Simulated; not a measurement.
# RbScS2: response to strain

Aim: deform RbScS2 (equal xx and yy strain of -1 %) and compute stress, forces and field gradients with LAPW, PAW and all-electron datasets made for the crystal.

Computed with an electronic-structure code (DFT PBEsol, scalar-relativistic, unless a step's input says otherwise).

### Step 1. The starting structure

It takes space group R-3m (No. 166, trigonal). The conventional cell has a = 3.830 Å, b = 3.830 Å, c = 22.656 Å, α = 90.00°, β = 90.00°, γ = 120.00°. Around Rb (site symmetry -3m) lie 6 S at 3.25 Å. Around Sc (site symmetry -3m) lie 6 S at 2.61 Å. S (site symmetry 3m) is surrounded by 3 Sc at 2.61 Å and 3 Rb at 3.25 Å.

As a file:

```cif
data_structure
_symmetry_space_group_name_H-M 'P 1'
_symmetry_Int_Tables_number 1
_cell_length_a 7.8691
_cell_length_b 7.8691
_cell_length_c 7.8691
_cell_angle_alpha 28.169
_cell_angle_beta 28.169
_cell_angle_gamma 28.169
_cell_volume 95.93
loop_
_atom_site_label
_atom_site_type_symbol
_atom_site_fract_x
_atom_site_fract_y
_atom_site_fract_z
_atom_site_occupancy
Rb1 Rb 0.00000 0.00000 0.00000 1
Sc1 Sc 0.50000 0.50000 0.50000 1
S1 S 0.22811 0.22811 0.22811 1
S2 S 0.77189 0.77189 0.77189 1
```

Atoms are numbered in the order of the input: Rb1, Sc2, S3, S4.

### Step 2. The deformed structure

Space group R-3m before, R-3m after.

### Step 3. LAPW, all electrons

input.yaml reads:

```yaml
crystal:
  lattice:
    - [1.8958003513, 1.0945408431, 7.552]
    - [-1.8958003513, 1.0945408431, 7.552]
    - [0.0, -2.1890816863, 7.552]
  atoms:
    - { symbol: Rb, position: [0.0, 0.0, 0.0] }
    - { symbol: Sc, position: [0.5, 0.5, 0.5] }
    - { symbol: S, position: [0.22811, 0.22811, 0.22811] }
    - { symbol: S, position: [0.77189, 0.77189, 0.77189] }
kpoints:
  mp_grid: { grid: [9, 9, 9] }
  band_path:
    path:
      - [0.0, 0.0, 0.0]
      - [0.5, 0.5, 0.5]
      - [0.8193294423, 0.1806705577, 0.5]
      - [0.5, -0.1806705577, 0.1806705577]
      - [0.5, 0.0, 0.0]
      - [0.0, 0.0, 0.0]
      - [0.3403352788, -0.3403352788, 0.0]
      - [0.6596647212, 0.0, 0.3403352788]
      - [0.5, 0.0, 0.5]
    npoints: 5
scf:
  occupations: { method: fermi_dirac, width: 0.01 }
hamiltonian:
  xc: pbesol
  pseudopotentials: { kind: all_electron, lapw: { basis_error: 0.0005 } }
output:
  forces: true
  stress: true
  eigenvalues: true
```

The run is started by

```console
dft run input.yaml --threads 1 --pin off --max-ram 4096MiB --backend cpu --events-out ev --progress --plain --runs-dir out
```

Output:

```text
LAPW: plane waves up to 7.830 Å⁻¹, error target 5.0e-4 eV per atom; small_component_spin mean_spin; S in spheres of 1.174 Å, 14 of its electrons in bands, Dirac shells []; Sc in spheres of 1.420 Å, 11 of its electrons in bands, Dirac shells []; Rb in spheres of 1.420 Å, 27 of its electrons in bands, Dirac shells []
Engine: dft
Pseudopotentials: kind: all_electron
Pseudopotential: Rb, LAPW, valence charge 27, Koelling and Harmon's equation, gaussian nucleus
Pseudopotential: Sc, LAPW, valence charge 11, Koelling and Harmon's equation, gaussian nucleus
Pseudopotential: S, LAPW, valence charge 14, Koelling and Harmon's equation, gaussian nucleus
Functional definition: PBEsol
  exchange = pbesol_x
  correlation = pbesol_c
Crystal: 4 atoms, lattice volume = 94.024 Å³
Basis set: ecut = 233.59818132421623 eV, 769 PW (Γ), FFT grids on a1−a3, a2−a3, a3, exchange–correlation at level 2
Bands: 40, of which v1, the nominal top of the filled ones, is band 33 counted from 1 (32 counted from 0)
Symmetry: 12 space group operations
Space group: R-3m (ITA 166), of the structure as read, at distance tolerance 4.5e-5 Å
k-points: 85 of 729
Non-local potential: Rb, projectors of the file, none
Non-local potential: Sc, projectors of the file, none
Non-local potential: S, projectors of the file, none
Initial density: superposition of atomic densities (chi_scale 0.1, normalization cell, long waves kept (reshape's long-wave potential 0.54 eV rms))
Initial wavefunctions: plane waves of lowest kinetic energy (no species holds an atomic orbital)
Functional: x = pbesol(κ = 0.804, μ = 0.12345679012345678), c = pbesol(β = 0.046)
iter 1 solved again at ethr=4.04e-3 eV; its pass at ethr=1.00e-1 eV (dr2=2.67e0 eV) is discarded
SCF iter   1: F=—  HF=-123542.590304 eV  |F-HF|=—  |Δ(HF+E_count)|=         —  Δρ=3.71e-2  dr2=2.67e0  ethr=4.04e-3  ⟨swp⟩=2.0  Hψ=22075  notcnv=0
preconditioner: auto → Resta (q_TF=auto, 2.572 Å⁻¹)  ε∞=3.9  [insulator: Δε(μ)=2.802 eV  Ē_g=10.545 eV  σ=0.010 eV  W_gap=1.00  n_scr=30 (ndim 8)  ℏωp=18.0 eV  f_vac=0.017  D(μ)=0.00/eV (n_scr^D=0)  ε∞_Penn≈3.9]
SCF iter   2: F=—  HF=-123541.669692 eV  |F-HF|=—  |Δ(HF+E_count)|=   9.21e-1  Δρ=1.31e-2  dr2=5.93e-1  ethr=4.04e-3  ⟨swp⟩=3.0  Hψ=11046  notcnv=0
SCF iter   3: F=—  HF=-123541.576287 eV  |F-HF|=—  |Δ(HF+E_count)|=   9.34e-2  Δρ=1.05e-2  dr2=2.44e-1  ethr=8.99e-4  ⟨swp⟩=3.0  Hψ=10980  notcnv=0
iter 4 solved again at ethr=2.48e-5 eV; its pass at ethr=3.69e-4 eV (dr2=1.63e-2 eV) is discarded
SCF iter   4: F=—  HF=-123541.530637 eV  |F-HF|=—  |Δ(HF+E_count)|=         —  Δρ=2.71e-3  dr2=1.63e-2  ethr=2.48e-5  ⟨swp⟩=2.0  Hψ=18057  notcnv=0
the basis was enlarged: its passes take 365.5 KiB over the memory plan, 1 of 1 planned eigensolver slots
SCF iter   5: F=—  HF=-123541.530640 eV  |F-HF|=—  |Δ(HF+E_count)|=   2.79e-6  Δρ=8.37e-4  dr2=1.19e-3  ethr=2.47e-5  ⟨swp⟩=3.0  Hψ=11202  notcnv=0
SCF iter   6: F=—  HF=-123541.530949 eV  |F-HF|=—  |Δ(HF+E_count)|=   3.09e-4  Δρ=2.39e-4  dr2=1.04e-4  ethr=1.81e-6  ⟨swp⟩=3.0  Hψ=10896  notcnv=0
SCF iter   7: F=—  HF=-123541.530999 eV  |F-HF|=—  |Δ(HF+E_count)|=   5.00e-5  Δρ=1.02e-4  dr2=2.25e-5  ethr=1.57e-7  ⟨swp⟩=3.0  Hψ=10861  notcnv=0
SCF iter   8: F=—  HF=-123541.531012 eV  |F-HF|=—  |Δ(HF+E_count)|=   1.34e-5  Δρ=3.48e-5  dr2=2.10e-6  ethr=3.41e-8  ⟨swp⟩=3.0  Hψ=10606  notcnv=0
SCF iter   9: F=—  HF=-123541.531013 eV  |F-HF|=—  |Δ(HF+E_count)|=   1.34e-6  Δρ=9.38e-6  dr2=1.71e-7  ethr=3.18e-9  ⟨swp⟩=3.0  Hψ=10741  notcnv=0
SCF iter  10: F=-123541.531013 eV  HF=-123541.531013 eV  |F-HF|=1.64e-8  |Δ(HF+E_count)|=   5.52e-8  Δρ=3.17e-6  dr2=1.83e-8  ethr=2.60e-10  ⟨swp⟩=3.0  Hψ=10667  notcnv=0
SCF 1 converged in 10 iterations: F = -123541.531013 eV  dr2 = 1.83e-8
NSCF: frozen V_eff on 41 k-points
SCF converged after 10 iterations
Free energy (F): -123541.531013 eV
Harris-Foulkes:  -123541.531013 eV  (|F-HF|=1.64e-8)
Internal energy: -123541.531013 eV  (E = F + TS)
E sigma→0 (E₀):  -123541.531013 eV
Fermi energy:    8.462512 eV
--- Per-component energies (eV) ---
  E_band       = -5415.249322
  E_kinetic    = 126080.852243
  E_xc         = -5095.650831
  E_electrostatic = -244526.732425  (all electrons and nuclei)
  E_smearing   = -0.000000  (= −TS)
  E_closure    = 0.000000  (closes the sum)
  E_atoms      = -123519.808307  (free atoms, spherical and without spin; not in F)
  Σ components = -123541.531013   (vs F -123541.531013, Δ=0.00e0)
  Basis errors (estimates in eV, not in F): energy 2.1e-4 per atom: plane waves 1.9e-4 (1.0e-4 summed), levels above the bands 4.9e-228, relativity 1.8e-8, radial functions 2.2e-5, core shells 2.6e-7; eigenvalues (radial functions only) 5.0e-6; not estimated: angular momenta, meshes, grids; target (lapw.basis_error) 5.0e-4; muffin-tin radii S 1.174 Å, Sc 1.420 Å, Rb 1.420 Å
--- Forces (eV/Å), atoms counted from 1 ---
  atom   1  Rb     0.00000000     0.00000000     0.00000000
  atom   2  Sc     0.00000000     0.00000000     0.00000000
  atom   3  S      0.00000000    -0.00000000     0.01688492
  atom   4  S      0.00000000     0.00000000    -0.01688492
  max |Σ_I F_I| component: 6.57e-32 eV/Å
--- Stress (GPa, compression-positive) ---
        0.276008       0.000000       0.000000
        0.000000       0.276008       0.000000
        0.000000       0.000000      -0.628459
  P = ⅓ Tr σ = -0.0255 GPa (-0.255 kbar)
--- Band table (eV; the first three rows and the last of 85) ---
  k-point 0: bands = ["-284.0453", "-211.1493", "-211.1493", "-211.1223", "-195.8848", "-195.8848", "-140.9327", "-140.9327", "-140.9327", "-140.9327", "-140.9320", "-140.9320", "-90.5675", "-90.5675", "-90.5463", "-90.5463", "-90.5405", "-41.0617", "-19.7887", "-19.7215", "-19.7215", "-18.6688", "-4.3957", "-4.0746", "-2.4250", "-2.4250", "-2.0149", "4.1223", "5.8530", "5.8530", "7.2473", "7.6588", "7.6588", "10.0814", "10.0976", "10.0976", "11.1752", "12.0682", "12.0682", "13.1826"]
  k-point 1: bands = ["-284.0453", "-211.1493", "-211.1493", "-211.1223", "-195.8848", "-195.8848", "-140.9327", "-140.9327", "-140.9327", "-140.9327", "-140.9320", "-140.9320", "-90.5675", "-90.5675", "-90.5463", "-90.5463", "-90.5405", "-41.0609", "-19.7865", "-19.7325", "-19.7239", "-18.6565", "-4.3278", "-4.0098", "-2.5329", "-2.4518", "-2.0602", "4.2836", "5.6364", "5.8853", "7.0064", "7.2735", "7.4470", "10.0672", "10.3287", "10.3298", "11.4629", "11.8698", "12.0589", "13.6630"]
  k-point 2: bands = ["-284.0453", "-211.1493", "-211.1493", "-211.1223", "-195.8848", "-195.8848", "-140.9327", "-140.9327", "-140.9327", "-140.9327", "-140.9320", "-140.9320", "-90.5675", "-90.5675", "-90.5463", "-90.5463", "-90.5405", "-41.0590", "-19.7808", "-19.7603", "-19.7300", "-18.6249", "-4.1403", "-3.8693", "-2.7595", "-2.5185", "-2.1751", "4.6329", "5.2156", "5.9292", "5.9630", "7.0386", "7.1447", "9.9045", "10.7262", "10.8186", "11.5113", "12.1125", "12.2801", "13.1814"]
  k-point 84: bands = ["-284.0453", "-211.1493", "-211.1493", "-211.1223", "-195.8848", "-195.8848", "-140.9327", "-140.9327", "-140.9327", "-140.9327", "-140.9320", "-140.9320", "-90.5675", "-90.5675", "-90.5463", "-90.5463", "-90.5405", "-41.0609", "-19.7867", "-19.7325", "-19.7239", "-18.6562", "-4.6088", "-3.4957", "-2.4981", "-2.4519", "-2.3845", "4.7270", "5.4299", "5.9102", "6.7448", "7.0529", "7.3909", "10.0457", "10.3303", "10.7688", "11.4600", "11.9193", "12.2272", "13.8726"]
```

Wall time 84 s (1 thread of Arm Neoverse V2, shared host); peak memory 0.76 GiB.

Read from it: pressure -0.03 GPa; gap 1.59 eV, indirect from Γ to F; largest force 0.017 eV/Å.

### Step 4. PAW with frozen cores

input.yaml reads:

```yaml
crystal:
  lattice:
    - [1.8958003513, 1.0945408431, 7.552]
    - [-1.8958003513, 1.0945408431, 7.552]
    - [0.0, -2.1890816863, 7.552]
  atoms:
    - { symbol: Rb, position: [0.0, 0.0, 0.0] }
    - { symbol: Sc, position: [0.5, 0.5, 0.5] }
    - { symbol: S, position: [0.22811, 0.22811, 0.22811] }
    - { symbol: S, position: [0.77189, 0.77189, 0.77189] }
kpoints:
  mp_grid: { grid: [9, 9, 9] }
scf:
  occupations: { method: fermi_dirac, width: 0.01 }
hamiltonian:
  xc: pbesol
  pseudopotentials: { kind: paw }
output:
  forces: true
  stress: true
  eigenvalues: true
  efg: { contact_densities: true }
```

The run is started by

```console
dft run input.yaml --threads 1 --pin off --max-ram 4096MiB --backend cpu --events-out ev --progress --plain --runs-dir out
```

Output:

```text
basis.fft_grid_basis auto: the FFT boxes are laid along the combinations [[1, 0, -1], [0, 1, -1], [0, 0, 1]] of the cell's own vectors, 3.792, 3.792 and 7.863 Å long. The dense box has 27×27×54 points. Along the cell's own vectors, as sized, it would have 54×54×54, 4.00 times as many. Of the 12 symmetry operations that the crystal satisfies within crystal.symmetry.tolerance (time reversal apart; of a slab, those that keep its plane) the dense box along the cell's own vectors carries 12, and the one as laid loses 8 of those. basis.fft_grid_basis: typed keeps the cell's own vectors: state it where this run's energies or levels are differenced outside the engine with another run's, or held beside a run that keeps those vectors.
Rb: output.efg is read without spin–orbit coupling, which moves field gradients at and beside such atoms by some per cent and up to a factor of two; PAW files take it under magnetization.noncollinear and magnetization.spin_orbit
[... 1 set-up line as earlier in the session ...]
Pseudopotentials: kind: paw
Pseudopotential: Rb, paw, valence charge 9, recommended cutoff 420 eV (normal)
Pseudopotential: Sc, paw, valence charge 11, recommended cutoff 420 eV (normal)
Pseudopotential: S, paw, valence charge 6, recommended cutoff 420 eV (normal)
[... 3 set-up lines as earlier in the session ...]
Crystal: 4 atoms, lattice volume = 94.024 Å³
Basis set: ecut = 420 eV, 1825 PW (Γ), FFT grids on a1−a3, a2−a3, a3, exchange–correlation on 54×54×108 points (8 copies of the dense FFT grid, shifted against one another)
Bands: 20, of which v1, the nominal top of the filled ones, is band 16 counted from 1 (15 counted from 0)
[... 2 set-up lines as earlier in the session ...]
k-points: 85 of 729
Non-local potential: Rb, projectors of the file, l = 0: 3, l = 1: 2, l = 2: 2
Non-local potential: Sc, projectors of the file, l = 0: 3, l = 1: 2, l = 2: 3, l = 3: 1
Non-local potential: S, projectors of the file, l = 0: 2, l = 1: 2, l = 2: 2
PAW form: soft (Blöchl's): semilocal exchange-correlation on the pseudo side does not see the compensation charge
PAW frozen core: Rb, regenerated for the run's functional, and the local potential with it (the file was generated under x = pbe(κ = 0.804, μ = 0.2195149727645171), c = pbe(β = 0.06672455060314922))
PAW frozen core: Sc, regenerated for the run's functional, and the local potential with it (the file was generated under x = pbe(κ = 0.804, μ = 0.2195149727645171), c = pbe(β = 0.06672455060314922))
PAW frozen core: S, regenerated for the run's functional, and the local potential with it (the file was generated under x = pbe(κ = 0.804, μ = 0.2195149727645171), c = pbe(β = 0.06672455060314922))
PAW one-centre angular grid: Rb, 110 points (default); XC on 64 Gauss nodes
PAW one-centre angular grid: Sc, 590 points (default); XC on 64 Gauss nodes
PAW one-centre angular grid: S, 110 points (default); XC on 64 Gauss nodes
Initial density: superposition of atomic densities (neutral atoms: chi_scale 0, normalization atom), corrected by the library's trained network
Initial wavefunctions: pseudopotential atomic-orbital guess
[... 1 set-up line as earlier in the session ...]
SCF iter   1: F=—  HF=-7105.253994 eV  |F-HF|=—  |Δ(HF+E_count)|=         —  Δρ=4.31e-3  dr2=3.00e-2  ethr=1.77e-3  ⟨swp⟩=6.4  Hψ=9341  notcnv=0
preconditioner: auto → Resta (q_TF=auto, 2.280 Å⁻¹)  ε∞=4.9  [insulator: Δε(μ)=1.526 eV  Ē_g=9.128 eV  σ=0.010 eV  W_gap=1.00  n_scr=22 (ndim 8)  ℏωp=18.0 eV  f_vac=0.012  D(μ)=0.00/eV (n_scr^D=0)  ε∞_Penn≈4.9]
SCF iter   2: F=—  HF=-7105.246388 eV  |F-HF|=—  |Δ(HF+E_count)|=   7.61e-3  Δρ=1.79e-3  dr2=3.94e-3  ethr=9.38e-5  ⟨swp⟩=2.1  Hψ=3182  notcnv=0
SCF iter   3: F=—  HF=-7105.245615 eV  |F-HF|=—  |Δ(HF+E_count)|=   7.73e-4  Δρ=6.70e-4  dr2=5.81e-4  ethr=1.23e-5  ⟨swp⟩=2.5  Hψ=3299  notcnv=0
SCF iter   4: F=—  HF=-7105.245594 eV  |F-HF|=—  |Δ(HF+E_count)|=   2.12e-5  Δρ=2.19e-4  dr2=4.43e-5  ethr=1.81e-6  ⟨swp⟩=2.0  Hψ=2261  notcnv=0
SCF iter   5: F=—  HF=-7105.245631 eV  |F-HF|=—  |Δ(HF+E_count)|=   3.71e-5  Δρ=3.45e-5  dr2=1.45e-6  ethr=1.39e-7  ⟨swp⟩=2.2  Hψ=2598  notcnv=0
SCF iter   6: F=—  HF=-7105.245633 eV  |F-HF|=—  |Δ(HF+E_count)|=   2.08e-6  Δρ=7.68e-6  dr2=1.11e-7  ethr=4.52e-9  ⟨swp⟩=2.0  Hψ=2620  notcnv=0
SCF iter   7: F=-7105.245633 eV  HF=-7105.245633 eV  |F-HF|=3.30e-9  |Δ(HF+E_count)|=   6.67e-8  Δρ=2.01e-6  dr2=4.96e-9  ethr=3.13e-10  ⟨swp⟩=5.8  Hψ=7289  notcnv=0
SCF 1 converged in 7 iterations: F = -7105.245633 eV  dr2 = 4.96e-9
SCF converged after 7 iterations
Free energy (F): -7105.245633 eV
Harris-Foulkes:  -7105.245633 eV  (|F-HF|=3.30e-9)
Internal energy: -7105.245633 eV  (E = F + TS)
E sigma→0 (E₀):  -7105.245633 eV
Fermi energy:    7.442970 eV
--- Per-component energies (eV) ---
  E_band       = -232.682724
  E_kinetic    = 670.531240
  E_local      = -1765.367637  (includes V_loc(G=0)·N_el)
  E_nonlocal   = 312.583329
  E_hartree    = 577.909673
  E_xc         = -428.182840
  E_vxc        = -443.998943  (∫ρ·V_xc dr)
  E_paw        = -4668.549959  (= ΣΔE_a)
  E_vpaw       = -162.250550  (= ΣTr[D̂ρ^β])
  E_aug_tail   = 0.000012  (compensation charges beyond the density's cutoff)
  E_ewald      = -1804.546046
  E_core_change = 0.376594  (= ΣΔE_core)
  E_smearing   = -0.000000  (= −TS)
  E_closure    = -0.000000  (closes the sum)
  Σ components = -7105.245633   (vs F -7105.245633, Δ=0.00e0)
--- Forces (eV/Å), atoms counted from 1 ---
  atom   1  Rb     0.00000000     0.00000000    -0.00000000
  atom   2  Sc     0.00000000    -0.00000000     0.00000000
  atom   3  S      0.00000000    -0.00000000     0.01620393
  atom   4  S      0.00000000     0.00000000    -0.01620393
  max |Σ_I F_I| component: 6.94e-18 eV/Å
--- Stress (GPa, compression-positive) ---
        0.273433       0.000000       0.000000
        0.000000       0.273433       0.000000
        0.000000       0.000000      -0.629596
  P = ⅓ Tr σ = -0.0276 GPa (-0.276 kbar)
--- PAW observables at the nuclei: V_zz in 10²¹ V/m², potentials from the cell's mean, atoms counted from 1 ---
  atom   1  Rb V_zz =    -8.912949   η = 0.0000   by run symmetry: allowed
            electrostatic potential = -5306.521642 V   contact ρ = 361345.486132 e/Å³
  atom   2  Sc V_zz =    +0.406233   η = 0.0000   by run symmetry: allowed
            electrostatic potential = -2366.793086 V   contact ρ = 48426.844742 e/Å³
  atom   3  S  V_zz =    -0.199213   η = 0.0000   by run symmetry: allowed
            electrostatic potential = -1634.096308 V   contact ρ = 19698.289807 e/Å³
  atom   4  S  V_zz =    -0.199213   η = 0.0000   by run symmetry: allowed
            electrostatic potential = -1634.096308 V   contact ρ = 19698.289807 e/Å³
--- Band table (eV; the first three rows and the last of 85) ---
  k-point 0: bands = ["-42.0785", "-20.8081", "-20.7412", "-20.7412", "-19.6889", "-5.4162", "-5.0944", "-3.4450", "-3.4450", "-3.0345", "3.1023", "4.8333", "4.8333", "6.2277", "6.6394", "6.6394", "9.0616", "9.0784", "9.0784", "10.1561"]
  k-point 1: bands = ["-42.0778", "-20.8058", "-20.7522", "-20.7436", "-19.6766", "-5.3482", "-5.0296", "-3.5529", "-3.4717", "-3.0798", "3.2636", "4.6166", "4.8656", "5.9868", "6.2539", "6.4275", "9.0479", "9.3095", "9.3103", "10.4436"]
  k-point 2: bands = ["-42.0758", "-20.8002", "-20.7800", "-20.7497", "-19.6450", "-5.1607", "-4.8891", "-3.7795", "-3.5384", "-3.1947", "3.6129", "4.1954", "4.9093", "4.9433", "6.0188", "6.1249", "8.8851", "9.7071", "9.7994", "10.4921"]
  k-point 84: bands = ["-42.0778", "-20.8060", "-20.7522", "-20.7436", "-19.6763", "-5.6291", "-4.5156", "-3.5180", "-3.4718", "-3.4043", "3.7074", "4.4100", "4.8905", "5.7249", "6.0332", "6.3714", "9.0264", "9.3111", "9.7499", "10.4404"]
```

Run time: 10 s. Hardware: 1 thread of Arm Neoverse V2, shared host; peak memory 0.48 GiB.

This run gives: pressure -0.03 GPa; gap on the k mesh 1.61 eV (an odd mesh misses the zone boundary); largest force 0.016 eV/Å; Vzz Rb1 -8.91 (η = 0.00), Sc2 0.41 (η = 0.00), S3 -0.20 (η = 0.00) (10²¹ V/m²).

(Continued in part 2 of 2.)
